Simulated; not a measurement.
# C₃H₇FSi: a spread of methods and bases, part 2 of 2

Gaussian basis; the settings change from run to run. Earlier steps stand in the parts before.

## Step 8: B97M-V/6-31++G**

Set apart from the defaults: finite nuclei, a point charge of 1.00 e beside it.

in.yaml reads:

```yaml
crystal:
  periodic: [false, false, false]
  atoms:
    - {symbol: F, position_ang: [-1.419317, 2.159490, 0.490417]}
    - {symbol: C, position_ang: [-0.606053, 1.456592, 1.347901]}
    - {symbol: C, position_ang: [0.028116, 0.285412, 0.685878]}
    - {symbol: C, position_ang: [-0.148887, -0.068298, -0.584065]}
    - {symbol: Si, position_ang: [0.677975, -1.545522, -1.341072]}
    - {symbol: H, position_ang: [0.161898, 2.142494, 1.726842]}
    - {symbol: H, position_ang: [-1.213497, 1.129712, 2.201112]}
    - {symbol: H, position_ang: [0.679321, -0.292424, 1.341343]}
    - {symbol: H, position_ang: [-0.811372, 0.549266, -1.187530]}
    - {symbol: H, position_ang: [1.536011, -1.146695, -2.489595]}
    - {symbol: H, position_ang: [1.520090, -2.207093, -0.308447]}
    - {symbol: H, position_ang: [-0.327386, -2.518133, -1.848684]}
basis:
  gaussian: {orbitals: "6-31++G**", nuclear_model: gaussian, point_charges: [{charge: 1.00, position_ang: [5.908, 0.987, -0.043]}]}
hamiltonian: {xc: {name: B97M-V}}
```

Started as:

```console
dft run in.yaml --threads 4 --pin off --events-out ev --progress --plain --max-ram 10444MiB
```

The log of the run:

```text
Functional definition: B97M-V
  name "B97M-V"
  cite "Mardirossian & Head-Gordon, J. Chem. Phys. 142, 074111 (2015) doi:10.1063/1.4907719"
  cite "Becke, J. Chem. Phys. 107, 8554 (1997) doi:10.1063/1.475007"
  cite "Vydrov & Van Voorhis, J. Chem. Phys. 133, 244103 (2010) doi:10.1063/1.3521275"
  # Of w^i u^j: cxij and so on, Table III.
  parameter cx00 = 1.000
  parameter cx01 = 1.308
  parameter cx02 = 1.901
  parameter cx10 = 0.416
  parameter cx11 = 3.070
  parameter css00 = 1.000
  parameter css02 = -1.855
  parameter css10 = -5.668
  parameter css32 = -20.497
  parameter css42 = -20.364
  parameter cos00 = 1.000
  parameter cos01 = 1.573
  parameter cos03 = -6.298
  parameter cos10 = 2.535
  parameter cos32 = -6.427
  parameter b = 6.0
  parameter c = 0.01
  gx(w, u) = cx00 + cx01*u + cx02*u^2 + (cx10 + cx11*u)*w
  gss(w, u) = css00 + css02*u^2 + css10*w + (css32*w^3 + css42*w^4)*u^2
  gos(w, u) = cos00 + cos01*u + cos03*u^3 + cos10*w + cos32*w^3*u^2
  exchange = spin_sum(e_x_unif_s*gx(b97_w, b97_u_x))
  correlation = spin_sum(e_c_pw_mod_same_spin*gss(b97_w, b97_u_same))
      + integral(e_c_pw_mod_opposite_spin*gos(b97_w_opposite, b97_u_opposite)) + vv10(b, c)
1399 factors; their error is unknown
mean field evaluation 1: about -13807.2136 eV, gradient 5.7e1 eV
mean field evaluation 2: about -13793.3451 eV, gradient 8.7e1 eV
mean field evaluation 4: about -13815.8237 eV, gradient 4.7e0 eV
mean field evaluation 8: about -13815.8783 eV, gradient 2.2e-1 eV
mean field evaluation 16: about -13815.7986 eV, gradient 1.8e-4 eV
mean field -13815.79860346 eV, -507.7212339924 hartree, gradient 4.1e-5 eV, S^2 0.000000; 0 other end points of the search recorded, 0 dependent functions left out
reference -13815.79874551 eV, -507.7212392126 hartree; 24, 24 occupied and 117, 117 virtual orbitals, 1399 factors
Total energy: -13815.79874551 eV, -507.7212392126 hartree
```

Wall time 7 s (4 threads of Arm Neoverse V1, shared host).

## Step 9: SVWN5/STO-3G

This run has charge -1, multiplicity 2, atoms shaken by 0.15 Å, a grid of angular degree 11.

in.yaml reads:

```yaml
crystal:
  periodic: [false, false, false]
  atoms:
    - {symbol: F, position_ang: [-1.699812, 2.043366, 0.600534]}
    - {symbol: C, position_ang: [-0.542929, 1.539857, 1.387950]}
    - {symbol: C, position_ang: [-0.283755, 0.512038, 0.618296]}
    - {symbol: C, position_ang: [-0.153666, -0.207532, -0.396606]}
    - {symbol: Si, position_ang: [0.620071, -1.448361, -1.206836]}
    - {symbol: H, position_ang: [0.240293, 2.115067, 1.880348]}
    - {symbol: H, position_ang: [-1.377018, 1.106907, 2.425565]}
    - {symbol: H, position_ang: [0.504713, -0.185421, 1.168747]}
    - {symbol: H, position_ang: [-0.931340, 0.306990, -1.059383]}
    - {symbol: H, position_ang: [1.322015, -1.037102, -2.527263]}
    - {symbol: H, position_ang: [1.618630, -2.218449, -0.268918]}
    - {symbol: H, position_ang: [-0.352784, -2.708702, -1.782583]}
basis:
  gaussian: {orbitals: STO-3G, final_grid: {core_spheres: 5, valence_spheres: 4, degree: 11}}
total_charge: -1
magnetization: {spin_polarized: true, initial_magnetization: 1}
hamiltonian: {xc: {name: SVWN5}}
```

The command is unchanged.

The log of the run:

```text
Functional definition: SVWN5
  name "SVWN5"
  cite "Dirac, Proc. Camb. Phil. Soc. 26, 376 (1930) doi:10.1017/S0305004100016108"
  cite "Slater, Phys. Rev. 81, 385 (1951) doi:10.1103/PhysRev.81.385"
  cite "Vosko, Wilk & Nusair, Can. J. Phys. 58, 1200 (1980) doi:10.1139/p80-159"
  exchange = slater_x
  correlation = vwn5_c
483 factors; integrals over basis functions are off by at most 3.3e-5 eV
mean field evaluation 1: about -13553.6158 eV, gradient 2.0e1 eV
mean field evaluation 2: about -13544.5879 eV, gradient 3.6e1 eV
mean field evaluation 4: about -13556.4848 eV, gradient 2.2e0 eV
mean field evaluation 8: about -13556.4563 eV, gradient 2.8e-1 eV
mean field evaluation 16: about -13556.4571 eV, gradient 2.4e-4 eV
mean field -13556.45710733 eV, -498.1906097978 hartree, gradient 2.1e-5 eV, S^2 0.751915; 0 other end points of the search recorded, 0 dependent functions left out
reference -13556.45716840 eV, -498.1906120419 hartree; 25, 24 occupied and 11, 12 virtual orbitals, 483 factors
Total energy: -13556.45716840 eV, -498.1906120419 hartree
```

Wall time 0.25 s (4 threads of Arm Neoverse V1, shared host).

⟨S²⟩ 0.752.

## Step 10: revPBE0/aug-pcseg-2

Options: D3(BJ) with three-body dispersion, relativity set to none.

in.yaml reads:

```yaml
crystal:
  periodic: [false, false, false]
  atoms:
    - {symbol: F, position_ang: [-1.419317, 2.159490, 0.490417]}
    - {symbol: C, position_ang: [-0.606053, 1.456592, 1.347901]}
    - {symbol: C, position_ang: [0.028116, 0.285412, 0.685878]}
    - {symbol: C, position_ang: [-0.148887, -0.068298, -0.584065]}
    - {symbol: Si, position_ang: [0.677975, -1.545522, -1.341072]}
    - {symbol: H, position_ang: [0.161898, 2.142494, 1.726842]}
    - {symbol: H, position_ang: [-1.213497, 1.129712, 2.201112]}
    - {symbol: H, position_ang: [0.679321, -0.292424, 1.341343]}
    - {symbol: H, position_ang: [-0.811372, 0.549266, -1.187530]}
    - {symbol: H, position_ang: [1.536011, -1.146695, -2.489595]}
    - {symbol: H, position_ang: [1.520090, -2.207093, -0.308447]}
    - {symbol: H, position_ang: [-0.327386, -2.518133, -1.848684]}
basis:
  gaussian: {orbitals: aug-pcseg-2}
hamiltonian: {xc: {name: revPBE0}, dispersion: d3bjatm, pseudopotentials: {relativity: none}}
output: {forces: true}
```

Same command.

The log of the run:

```text
Functional definition: revPBE0
  name "revPBE0"
  cite "Zhang & Yang, Phys. Rev. Lett. 80, 890 (1998) doi:10.1103/PhysRevLett.80.890"
  cite "Adamo & Barone, J. Chem. Phys. 110, 6158 (1999) doi:10.1063/1.478522"
  cite "Perdew, Burke & Ernzerhof, Phys. Rev. Lett. 77, 3865 (1996) doi:10.1103/PhysRevLett.77.3865"
  parameter a = 0.25
  parameter kappa = 1.245
  parameter beta = 0.06672455060314922
  exchange = (1 - a)*pbe_x(kappa = kappa, mu = beta*pi^2/3) + a*exact_x
  correlation = pbe_c(beta = beta)
1578 factors; their error is unknown
mean field evaluation 1: about -13810.5350 eV, gradient 5.3e1 eV
mean field evaluation 2: about -13807.5475 eV, gradient 6.1e1 eV
mean field evaluation 4: about -13817.2841 eV, gradient 2.2e0 eV
mean field evaluation 8: about -13817.2937 eV, gradient 7.2e-2 eV
mean field evaluation 16: about -13817.3222 eV, gradient 9.6e-5 eV
mean field -13817.32216585 eV, -507.7772238778 hartree, gradient 2.6e-5 eV, S^2 0.000000; 0 other end points of the search recorded, 0 dependent functions left out
the calculation of the forces begins
reference -13817.32223333 eV, -507.7772263574 hartree; 24, 24 occupied and 371, 371 virtual orbitals, 1578 factors
Total energy: -13817.84033130 eV, -507.7962661069 hartree
Atom 0 at    -1.419317     2.159490     0.490417 Å, force    -0.115572     0.118956    -0.081425 eV/Å
Atom 1 at    -0.606053     1.456592     1.347901 Å, force     0.053181     0.012844     0.181929 eV/Å
Atom 2 at     0.028116     0.285412     0.685878 Å, force     0.094284    -0.091184     0.078578 eV/Å
Atom 3 at    -0.148887    -0.068298    -0.584065 Å, force    -0.060581     0.030424    -0.111069 eV/Å
Atom 4 at     0.677975    -1.545522    -1.341072 Å, force     0.030728    -0.052653    -0.023291 eV/Å
Atom 5 at     0.161898     2.142494     1.726842 Å, force    -0.025422    -0.016461    -0.005880 eV/Å
Atom 6 at    -1.213497     1.129712     2.201112 Å, force     0.017369     0.014947    -0.020769 eV/Å
Atom 7 at     0.679321    -0.292424     1.341343 Å, force    -0.021665     0.020044    -0.019840 eV/Å
Atom 8 at    -0.811372     0.549266    -1.187530 Å, force     0.025869    -0.031368     0.008382 eV/Å
Atom 9 at     1.536011    -1.146695    -2.489595 Å, force     0.007085     0.005654    -0.009508 eV/Å
Atom 10 at     1.520090    -2.207093    -0.308447 Å, force     0.005086    -0.003962     0.006310 eV/Å
Atom 11 at    -0.327386    -2.518133    -1.848684 Å, force    -0.010362    -0.007241    -0.003417 eV/Å
Dipole moment:     0.132862    -0.030219     0.320773 e Å
```

It took 12 s on 4 threads of Arm Neoverse V1, shared host; peak memory 1.7 GiB.

Largest force 0.190 eV/Å, dipole 1.67 D.

## Step 11: The runs in one table

| level | charge | multiplicity | geometry | functions | energy (eV) | time |
| --- | --- | --- | --- | --- | --- | --- |
| r2SCAN0/aug-cc-pVDZ | 0 | 1 | scaled | 182 | -13814.064 | 5.5 s |
| wB97X-V/ANO-RCC-VTZP | 0 | 1 | relaxed | 252 | -13838.935 | 15 s |
| rPW86-PBE/cc-pVTZ | 0 | 1 | relaxed | 252 | -13841.517 | 17 s |
| r2SCAN0/aug-cc-pVTZ | 0 | 3 | relaxed, point charge | 395 | -13812.747 | 28 s |
| r2SCAN50/cc-pVDZ | 0 | 1 | scaled | 109 | -13801.206 | 2 s |
| wB97/aug-cc-pVTZ | 0 | 1 | relaxed | 395 | -13820.013 | 17 s |
| B97M-V/6-31++G** | 0 | 1 | relaxed, point charge | 141 | -13815.799 | 7 s |
| SVWN5/STO-3G | -1 | 2 | shaken | 36 | -13556.457 | 0.25 s |
| revPBE0/aug-pcseg-2 | 0 | 1 | relaxed | 395 | -13817.840 | 12 s |

## Step 12: Results

This closing draws on all 2 parts.

| quantity | value |
| --- | --- |
| runs | 9 |
| quickest | SVWN5/STO-3G, 0.25 s |
| slowest | r2SCAN0/aug-cc-pVTZ, 28 s |
| spread of total energies, same state and geometry | 23.7 eV |
| dipole, same state and geometry | 1.58 to 1.70 D |

**Reading.** r2SCAN0/aug-cc-pVTZ took 110 times as long as SVWN5/STO-3G. The jobs differ in tasks and options as well as level. The totals spread over 24 eV; they can't be compared across methods or bases. Some of these runs are scalar-relativistic and others not, which shifts the totals of all-electron atoms past neon by eV; core potentials, where a basis has them, take the core out of the total altogether. At the PBE0-D4/def2-TZVP geometry and in the same state, runs without warnings or point charges leave forces up to 1.17 eV/Å (rPW86-PBE/cc-pVTZ), against 5.9 eV/Å where the atoms were moved. At that geometry and state the dipole changes by 8 % between the lowest and highest value.
